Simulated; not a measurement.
# VSn: from a guess to a relaxed structure

The task: take a trial cell of VSn to zero force and stress.

Program: an electronic-structure code. Level of theory: DFT PBE, scalar-relativistic, plane waves, PAW. These are calculated values, not measurements.

### 1 The structure to begin with

The structure is cubic, space group Fm-3m (No. 225). The conventional cell has a = 5.735 Å, b = 5.735 Å, c = 5.735 Å, α = 90.00°, β = 90.00°, γ = 90.00°. V (site symmetry m-3m) is surrounded by 6 Sn at 2.87 Å. Around Sn (site symmetry m-3m) lie 6 V at 2.87 Å.

Coordinates:

```xyz
2
Lattice="0.0000 2.8676 2.8676 2.8676 0.0000 2.8676 2.8676 2.8676 0.0000" Properties=species:S:1:pos:R:3 pbc="T T T"
V     0.0000    0.0000    0.0000
Sn    2.8676    2.8676    2.8676
```

The cell is invented: species swapped into a database cell of PrSb (Fm-3m, No. 225), with V on the Pr sites and Sn on the Sb sites. The dimensions are guesses.

### 2 A first look at the guess

Contents of input.yaml:

```yaml
crystal:
  lattice:
    - [0.0, 2.86762029, 2.86762029]
    - [2.86762029, 0.0, 2.86762029]
    - [2.86762029, 2.86762029, 0.0]
  atoms:
    - { symbol: V, position: [0.0, 0.0, 0.0], spin: 2.0 }
    - { symbol: Sn, position: [0.5, 0.5, 0.5] }
basis:
  ecutwfc: 420
kpoints:
  mp_grid: { grid: [6, 6, 6] }
hamiltonian:
  xc: pbe
scf:
  occupations: { method: gaussian, width: 0.1 }
  lower_state_search: "off"
output:
  forces: true
  stress: true
  eigenvalues: true
  populations: true
magnetization:
  spin_polarized: true
```

Started as:

```bash
dft run input.yaml --threads 1 --pin off --max-ram 2560MiB --backend cpu --events-out ev --progress --plain --runs-dir out
```

Log:

```text
Warning: RAYON_NUM_THREADS=1 ignored (pool sized by the plan → 1); use --threads N
Engine: dft, x86_64-unknown-linux-gnu
Pseudopotentials: kind: paw
Pseudopotential: V, paw, valence charge 13, recommended cutoff 420 eV (normal), V.paw
Pseudopotential: Sn, paw, valence charge 14, recommended cutoff 420 eV (normal), Sn.paw
Functional definition: PBE
  parameter kappa = 0.804
  parameter beta = 0.06672455060314922
  exchange = pbe_x(kappa = kappa, mu = beta*pi^2/3)
  correlation = pbe_c(beta = beta)
Crystal: 2 atoms, lattice volume = 47.162 Å³
Basis set: ecut = 420 eV, 941 PW (Γ), exchange–correlation on 60×60×60 points (8 copies of the dense FFT grid, shifted against one another)
Bands: 19, of which v1, the nominal top of the filled ones, is band 14 counted from 1 (13 counted from 0)
Symmetry: 48 space group operations
Space group: Fm-3m (ITA 225), of the structure as read, at distance tolerance 3.6e-5 Å
Magnetic group: BNS 225.116 (UNI 1618), of the structure as read, at distance tolerance 3.6e-5 Å
k-points: 16 of 216
Non-local potential: V, projectors of the file, l = 0: 3, l = 1: 2, l = 2: 3, l = 3: 1
Non-local potential: Sn, projectors of the file, l = 0: 2, l = 1: 2, l = 2: 2, l = 3: 2
PAW form: soft (Blöchl's): semilocal exchange-correlation on the pseudo side does not see the compensation charge
PAW one-centre angular grid: V, 590 points (default); XC on 64 Gauss nodes
PAW one-centre angular grid: Sn, 590 points (default); XC on 64 Gauss nodes
Initial density: superposition of atomic densities (chi_scale 0.1, normalization cell)
Starting moments: Σ|m| = 2 μB on 1 of 2 sites
Initial wavefunctions: pseudopotential atomic-orbital guess
Functional: x = pbe(κ = 0.804, μ = 0.2195149727645171), c = pbe(β = 0.06672455060314922)
iter 1 solved again at ethr=2.09e-3 eV; its pass at ethr=3.10e-3 eV (dr2=5.64e-1 eV) is discarded
SCF iter   1: F=—  HF=-8935.245436 eV  |F-HF|=—  |Δ(HF+E_count)|=         —  Δρ=2.56e-2 (↑1.37e-2 ↓2.56e-2)  dr2=5.65e-1  dr2_m=8.16e-2  M=1.853 μB ∫|m|=2.013 μB  β_m=1.00  ethr=2.09e-3  ⟨swp⟩=1.0  Hψ=3345  notcnv=0
preconditioner: auto → Kerker (q_TF=auto, 2.486 Å⁻¹)  [metal: Δε(μ)=0.047 eV  Ē_g=14.322 eV  σ=0.100 eV  W_gap=0.25  n_scr=14 (ndim 8)  ℏωp=23.6 eV  f_vac=0.000  D(μ)=5.08/eV (n_scr^D=64)]
spin=Collinear: Kerker preconditioning applied to the charge; magnetization (m = ρ↑ − ρ↓) channel mixes plain (no charge-response kernel on spin).
SCF iter   2: F=—  HF=-8935.346079 eV  |F-HF|=—  |Δ(HF+E_count)|=   1.01e-1  Δρ=1.27e-2 (↑1.27e-2 ↓9.60e-3)  dr2=6.42e-2  dr2_m=2.80e-2  M=1.591 μB ∫|m|=1.898 μB  β_m=0.30  ethr=2.09e-3  ⟨swp⟩=2.1  Hψ=884  notcnv=0
SCF iter   3: F=—  HF=-8935.344896 eV  |F-HF|=—  |Δ(HF+E_count)|=   1.18e-3  Δρ=8.63e-3 (↑8.63e-3 ↓8.58e-3)  dr2=3.56e-2  dr2_m=1.75e-2  M=1.567 μB ∫|m|=1.883 μB  β_m=0.30  ethr=2.38e-4  ⟨swp⟩=2.1  Hψ=886  notcnv=0  defer=6
SCF iter   4: F=—  HF=-8935.354922 eV  |F-HF|=—  |Δ(HF+E_count)|=   1.00e-2  Δρ=6.77e-3 (↑4.04e-3 ↓6.77e-3)  dr2=4.51e-3  dr2_m=1.19e-2  M=1.532 μB ∫|m|=1.858 μB  β_m=0.30  ethr=1.32e-4  ⟨swp⟩=2.0  Hψ=1118  notcnv=0  defer=6
SCF iter   5: F=—  HF=-8935.357050 eV  |F-HF|=—  |Δ(HF+E_count)|=   2.13e-3  Δρ=8.98e-3 (↑8.98e-3 ↓4.88e-3)  dr2=1.31e-2  dr2_m=2.04e-2  M=1.456 μB ∫|m|=1.790 μB  β_m=0.30  ethr=1.67e-5  ⟨swp⟩=2.0  Hψ=1165  notcnv=0  defer=6
SCF iter   6: F=—  HF=-8935.358829 eV  |F-HF|=—  |Δ(HF+E_count)|=   1.78e-3  Δρ=5.55e-3 (↑5.55e-3 ↓4.64e-3)  dr2=9.14e-4  dr2_m=1.12e-2  M=1.451 μB ∫|m|=1.781 μB  β_m=0.30  ethr=1.67e-5  ⟨swp⟩=2.4  Hψ=893  notcnv=0  defer=6
SCF iter   7: F=—  HF=-8935.360834 eV  |F-HF|=—  |Δ(HF+E_count)|=   2.01e-3  Δρ=4.39e-3 (↑3.38e-3 ↓4.39e-3)  dr2=6.08e-4  dr2_m=6.49e-3  M=1.445 μB ∫|m|=1.772 μB  β_m=0.30  ethr=3.39e-6  ⟨swp⟩=2.0  Hψ=839  notcnv=0  defer=6
SCF iter   8: F=—  HF=-8935.362119 eV  |F-HF|=—  |Δ(HF+E_count)|=   1.28e-3  Δρ=3.51e-3 (↑3.50e-3 ↓3.51e-3)  dr2=3.09e-6  dr2_m=5.31e-3  M=1.431 μB ∫|m|=1.754 μB  β_m=0.30  ethr=2.25e-6  ⟨swp⟩=1.7  Hψ=700  notcnv=0  defer=6
SCF iter   9: F=—  HF=-8935.363121 eV  |F-HF|=—  |Δ(HF+E_count)|=   1.00e-3  Δρ=3.07e-3 (↑3.07e-3 ↓2.88e-3)  dr2=1.79e-5  dr2_m=3.83e-3  M=1.423 μB ∫|m|=1.741 μB  β_m=0.30  ethr=1.14e-8  ⟨swp⟩=2.6  Hψ=1091  notcnv=0  defer=9
SCF iter  10: F=—  HF=-8935.363822 eV  |F-HF|=—  |Δ(HF+E_count)|=   7.00e-4  Δρ=2.47e-3 (↑2.39e-3 ↓2.47e-3)  dr2=6.34e-6  dr2_m=2.56e-3  M=1.418 μB ∫|m|=1.731 μB  β_m=0.30  ethr=1.14e-8  ⟨swp⟩=2.4  Hψ=1054  notcnv=0  defer=9
Mixer restart at iter 10: flushing history
spin-set hold released at iteration 10 (site moments contracting): the magnetisation degrees of freedom join the quasi-Newton model from the next iteration; the mixer history was flushed
SCF iter  11: F=—  HF=-8935.364303 eV  |F-HF|=—  |Δ(HF+E_count)|=   4.81e-4  Δρ=2.13e-3 (↑2.13e-3 ↓2.00e-3)  dr2=1.07e-5  dr2_m=1.84e-3  M=1.414 μB ∫|m|=1.722 μB  β_m=0.46  ethr=1.14e-8  ⟨swp⟩=2.4  Hψ=1079  notcnv=0  defer=9
SCF iter  12: F=—  HF=-8935.365360 eV  |F-HF|=—  |Δ(HF+E_count)|=   1.06e-3  Δρ=9.81e-4 (↑2.02e-4 ↓9.81e-4)  dr2=5.09e-4  dr2_m=1.17e-4  M=1.403 μB ∫|m|=1.695 μB  β_m=0.48  ethr=1.14e-8  ⟨swp⟩=3.0  Hψ=1253  notcnv=0  defer=9
SCF iter  13: F=—  HF=-8935.365421 eV  |F-HF|=—  |Δ(HF+E_count)|=   6.14e-5  Δρ=2.23e-4 (↑2.23e-4 ↓1.77e-4)  dr2=4.04e-6  dr2_m=1.65e-5  M=1.395 μB ∫|m|=1.679 μB  β_m=0.74  ethr=1.14e-8  ⟨swp⟩=2.6  Hψ=1130  notcnv=0  defer=9
SCF iter  14: F=—  HF=-8935.365441 eV  |F-HF|=—  |Δ(HF+E_count)|=   2.00e-5  Δρ=9.49e-5 (↑9.49e-5 ↓7.85e-5)  dr2=1.11e-6  dr2_m=3.06e-6  M=1.394 μB ∫|m|=1.675 μB  β_m=0.87  ethr=1.14e-8  ⟨swp⟩=2.1  Hψ=1037  notcnv=0  defer=9
SCF iter  15: F=—  HF=-8935.365446 eV  |F-HF|=—  |Δ(HF+E_count)|=   5.13e-6  Δρ=1.26e-5 (↑8.43e-6 ↓1.26e-5)  dr2=1.15e-7  dr2_m=3.39e-8  M=1.394 μB ∫|m|=1.672 μB  β_m=0.94  ethr=4.11e-9  ⟨swp⟩=2.2  Hψ=1040  notcnv=0  defer=9
SCF iter  16: F=-8935.365446 eV  HF=-8935.365446 eV  |F-HF|=9.90e-10  |Δ(HF+E_count)|=   5.45e-8  Δρ=3.18e-6 (↑2.39e-6 ↓3.18e-6)  dr2=9.12e-9  dr2_m=1.98e-9  M=1.393 μB ∫|m|=1.672 μB  ethr=3.70e-10  ⟨swp⟩=6.6  Hψ=2214  notcnv=0
SCF 1 converged in 16 iterations: F = -8935.365446 eV  dr2 = 9.12e-9
SCF converged after 16 iterations
Magnetization: 1.3935 μB (14.1967 up, 12.8033 down)
Absolute magnetization: 1.6742 μB (∫|ρ↑−ρ↓|, with the PAW one-centre terms)
Spin contamination: 0.0560 ħ² per cell (⟨S²⟩ above its minimum at these occupations)
Per-site moments (μB) at R_I (Å): [(1.422722493330132, 1.1828933696250001), (-0.0910352434876156, 1.1828933696250001)]
Free energy (F): -8935.365446 eV
Harris-Foulkes:  -8935.365446 eV  (|F-HF|=9.90e-10)
Internal energy: -8935.343792 eV  (E = F + TS)
E sigma→0 (E₀):  -8935.354619 eV
Entropy (-TS):   -0.021654 eV (-10.827 meV/atom)
Fermi energy:    10.357172 eV
--- Per-component energies (eV) ---
  E_band       = -308.051608
  E_kinetic    = 518.345322
  E_local      = -2101.197557  (includes V_loc(G=0)·N_el)
  E_nonlocal   = -73.539012
  E_hartree    = 1081.956428
  E_xc         = -509.430894
  E_vxc        = -256.787151  (∫ρ·V_xc dr)
  E_paw        = -5252.699398  (= ΣΔE_a)
  E_vpaw       = -558.790722  (= ΣTr[D̂ρ^β])
  E_aug_tail   = 0.000273  (compensation charges beyond the density's cutoff)
  E_ewald      = -2598.778955
  E_smearing   = -0.021654  (= −TS)
  E_closure    = -0.000000  (closes the sum)
  Σ components = -8935.365446   (vs F -8935.365446, Δ=0.00e0)
--- Forces (eV/Å), atoms counted from 1 ---
  atom   1  V     -0.00000000     0.00000000     0.00000000
  atom   2  Sn     0.00000000    -0.00000000     0.00000000
  max |Σ_I F_I| component: 6.48e-29 eV/Å
--- Stress (GPa, compression-positive) ---
       -8.670257       0.000000       0.000000
        0.000000      -8.670257      -0.000000
        0.000000       0.000000      -8.670257
  P = ⅓ Tr σ = -8.6703 GPa (-86.703 kbar)
--- Band table (eV; the first three rows and the last of 32) ---
  k-point 0 ↑: bands = ["-54.4624", "-28.3152", "-28.3152", "-28.3152", "-10.4044", "-10.4044", "-10.3568", "-10.3568", "-10.3568", "1.1976", "9.7666", "9.7666", "9.7666", "10.1675", "10.1675", "13.6021", "13.6021", "13.6021", "17.6701"]
  k-point 1 ↑: bands = ["-54.4622", "-28.3177", "-28.3157", "-28.3157", "-10.4011", "-10.4011", "-10.3550", "-10.3519", "-10.3519", "1.5720", "9.3334", "9.6411", "9.6411", "10.0107", "10.0107", "11.9714", "14.0979", "14.0979", "17.4323"]
  k-point 2 ↑: bands = ["-54.4620", "-28.3228", "-28.3169", "-28.3169", "-10.3956", "-10.3956", "-10.3514", "-10.3408", "-10.3408", "2.6230", "7.5383", "9.0880", "9.0880", "10.2179", "10.2179", "10.8598", "14.9859", "14.9859", "16.1458"]
  k-point 15 ↓: bands = ["-53.0270", "-26.9033", "-26.9005", "-26.8998", "-10.4342", "-10.4130", "-10.3835", "-10.3591", "-10.3472", "3.9733", "7.7255", "8.8057", "9.1016", "11.6823", "11.8057", "12.0483", "12.0554", "12.4011", "16.6130"]
--- Löwdin populations: 2 sites ---
  site symbol       q [e]    m [muB]
     0      V     12.3743     1.6499
     1     Sn     14.5333    -0.2628
  spilling = 0.003421 (of n_electrons = 27.000000)
```

Run time: 3.6 s. Hardware: 1 thread of Intel Xeon Platinum 8259CL at 2.50GHz (Skylake/Cascade Lake), shared host; peak memory 0.36 GiB.

Per atom:

```csv
atom,moment in the atom's sphere (μB),Löwdin electrons
V1,1.42,12.37
Sn2,-0.09,14.53
```

From the probe: pressure -8.7 GPa, largest force 0.00 eV/Å, gap on this mesh none (metal). A cheap, loose relaxation comes first.

(Part 1 of 4 ends here.)
